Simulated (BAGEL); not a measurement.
# PF3 (phosphorus trifluoride): HF/6-31G(d) (density fitting with qzvpp-jkfit, spherical functions)

What is the electronic atomisation energy of PF3 (phosphorus trifluoride) at HF/6-31G* (density fitting with qzvpp-jkfit, spherical functions)? 

The calculation is run with BAGEL 1.2.2.

8 further runs of the same task are left out: 2 that didn't finish, 6 set aside as unsound or not needed.

**Measured values to compare with.**

NIST CCCBDB quotes, for the gas: dipole moment 1.03 D.

How close the calculation comes is told below.

### 1 The system as given

PF3: 4 atoms, total charge 0, spin state singlet. SMILES: `FP(F)F`. Geometry: relaxed at PBE0-D4/def2-TZVP.

Bond lengths: F1–P2 1.572 Å, P2–F3 1.572 Å, P2–F4 1.572 Å. Angles: F1–P2–F3 97.6°, F1–P2–F4 97.6°, F3–P2–F4 97.6°.

### 2 The energy at HF/6-31G(d) (density fitting with qzvpp-jkfit, spherical functions)

File hf.json:

```json
{ "bagel" : [

{
  "title" : "molecule",
  "basis" : "6-31gs.json",
  "df_basis" : "qzvpp-jkfit",
  "angstrom" : "true",
  "geometry" : [
    { "atom" : "F", "xyz" : [    0.834400,   -0.663200,    0.874500 ] },
    { "atom" : "P", "xyz" : [   -0.297500,    0.314600,    0.392300 ] },
    { "atom" : "F", "xyz" : [   -1.061900,   -0.696500,   -0.536900 ] },
    { "atom" : "F", "xyz" : [    0.525000,    1.045200,   -0.730000 ] }
  ]
},
{
  "title" : "hf"
},
{
  "title" : "print",
  "file" : "orbitals.molden",
  "orbitals" : "true"
}

]}
```

The basis set 6-31G* is read from a file made from the Basis Set Exchange's data (not shown).

Run with:

```console
$ BAGEL_NUM_THREADS=1 BAGEL hf.json > hf.out
```

What it wrote:

```text
* using 1 threads per process

  ===============================================================
  ===============================================================

  *** Geometry ***

  { "atom" : "F", "xyz" : [      1.576787,     -1.253266,      1.652565 ] },
  { "atom" : "P", "xyz" : [     -0.562194,      0.594508,      0.741340 ] },
  { "atom" : "F", "xyz" : [     -2.006700,     -1.316194,     -1.014594 ] },
  { "atom" : "F", "xyz" : [      0.992106,      1.975142,     -1.379500 ] },

  Number of auxiliary basis functions:      359

  Since a DF basis is specified, we compute 2- and 3-index integrals:
    o Being stored without compression. Storage requirement is 0.010 GB

  Number of basis functions:       60
  Number of electrons      :       42

    * METHOD: MOLECULE                             0.16

  *** RHF ***

  === Nuclear Repulsion ===
   190.7620925007

      * DIIS with orbital gradients will be used.

  === RHF iteration (6-31gs.json) ===
      0       -638.88408507          0.02884846           0.04
      1       -639.03214968          0.01904569           0.03
      2       -639.12216411          0.00113179           0.03
      3       -639.12324771          0.00023540           0.03
      4       -639.12330484          0.00005357           0.03
      5       -639.12330723          0.00000857           0.03
      6       -639.12330728          0.00000172           0.03
      7       -639.12330728          0.00000038           0.03
      8       -639.12330728          0.00000012           0.03
      9       -639.12330728          0.00000005           0.03
     10       -639.12330728          0.00000001           0.03
     11       -639.12330728          0.00000000           0.03
    * SCF iteration converged.

    * Permanent dipole moment:
           (    0.280073,    -0.296308,    -0.369548) a.u.

    * METHOD: HF                                   0.51

    * METHOD: PRINT                                0.01

  ===============================================================
```

Run time: 0.95 s. Hardware: 1 thread of Intel Xeon Platinum 8259CL at 2.50GHz (Skylake/Cascade Lake), shared host; peak memory 0.081 GiB.

### 3 The F atom

File input.json:

```json
{ "bagel" : [

{
  "title" : "molecule",
  "basis" : "6-31gs.json",
  "df_basis" : "qzvpp-jkfit",
  "angstrom" : "true",
  "geometry" : [
    { "atom" : "F", "xyz" : [       0.000000,       0.000000,       0.000000 ] }
  ]
},

{
  "title" : "uhf",
  "nopen" : 1
},

{
  "title" : "print",
  "file" : "orbitals.molden",
  "orbitals" : "true"
}

]}
```

The basis set 6-31G* is read from a file made from the Basis Set Exchange's data (not shown).

Run with:

```console
$ BAGEL_NUM_THREADS=1 BAGEL input.json > input.out
```

What it wrote:

```text
* using 1 threads per process

  ===============================================================
  ===============================================================

  *** Geometry ***

  { "atom" : "F", "xyz" : [      0.000000,      0.000000,      0.000000 ] },

  Number of auxiliary basis functions:       77

  Since a DF basis is specified, we compute 2- and 3-index integrals:
    o Being stored without compression. Storage requirement is 0.000 GB

  Number of basis functions:       14
  Number of electrons      :        9

    * METHOD: MOLECULE                             0.02

  *** Open-shell HF ***

  === Nuclear Repulsion ===
     0.0000000000

      * DIIS with orbital gradients will be used.

  === UHF iteration (6-31gs.json) ===
      0        -99.35310012          0.02986600           0.00
      1        -99.36234410          0.00996997           0.00
      2        -99.36325570          0.00368777           0.00
      3        -99.36337650          0.00059431           0.00
      4        -99.36339993          0.00009761           0.00
      5        -99.36340149          0.00000362           0.00
      6        -99.36340154          0.00000121           0.00
      7        -99.36340154          0.00000045           0.00
      8        -99.36340154          0.00000005           0.00
      9        -99.36340154          0.00000000           0.00
    * SCF iteration converged.

    * S^2 (UHF) is 0.7526

    * Permanent dipole moment:
           (    0.000000,    -0.000000,    -0.000000) a.u.

    * METHOD: UHF                                  0.04

    * METHOD: PRINT                                0.00

  ===============================================================
```

It took 0.36 s on 1 thread of Intel Xeon Platinum 8259CL at 2.50GHz (Skylake/Cascade Lake), shared host; peak memory 0.081 GiB.

### 4 The P atom, same level

File input.json:

```json
{ "bagel": [

{
  "title": "molecule",
  "basis": "6-31gs.json",
  "df_basis": "qzvpp-jkfit",
  "angstrom": true,
  "geometry": [
    { "atom": "P", "xyz": [       0.000000,       0.000000,       0.000000 ] }
  ]
},

{ "title": "uhf", "nopen": 3 },

{ "title": "print", "file": "orbitals.molden", "orbitals": true }

]}
```

The basis set 6-31G* is read from a file made from the Basis Set Exchange's data (not shown).

Run the same way, it converges to -340.68904 Eh (log not shown).

### 5 Outcome

Level: HF/6-31G* (density fitting with qzvpp-jkfit, spherical functions).

```
                     quantity          value
       molecule: total energy  -639.12331 Eh
      molecule: dipole moment         1.40 D
        molecule: HOMO energy      -12.52 eV
        molecule: LUMO energy        4.04 eV
      molecule: HOMO–LUMO gap       16.56 eV
         F atom: total energy   -99.36340 Eh
        F atom: dipole moment         0.00 D
                 F atom: ⟨S²⟩          0.753
         P atom: total energy  -340.68904 Eh
        P atom: dipole moment         0.00 D
                 P atom: ⟨S²⟩          3.750
electronic atomisation energy       9.362 eV
```

**Reading.** Taking the molecule apart into free atoms costs 9.36 eV (903 kJ/mol), before zero-point energy and without spin-orbit coupling. Hartree–Fock lacks the correlation of the bonding pairs, which as a rule makes this value much too low; in minimal bases other errors can mask that. At HF/6-31G*: The measured dipole moment is 1.03 D (NIST CCCBDB); the computed value is 0.37 D (36 %) too high.
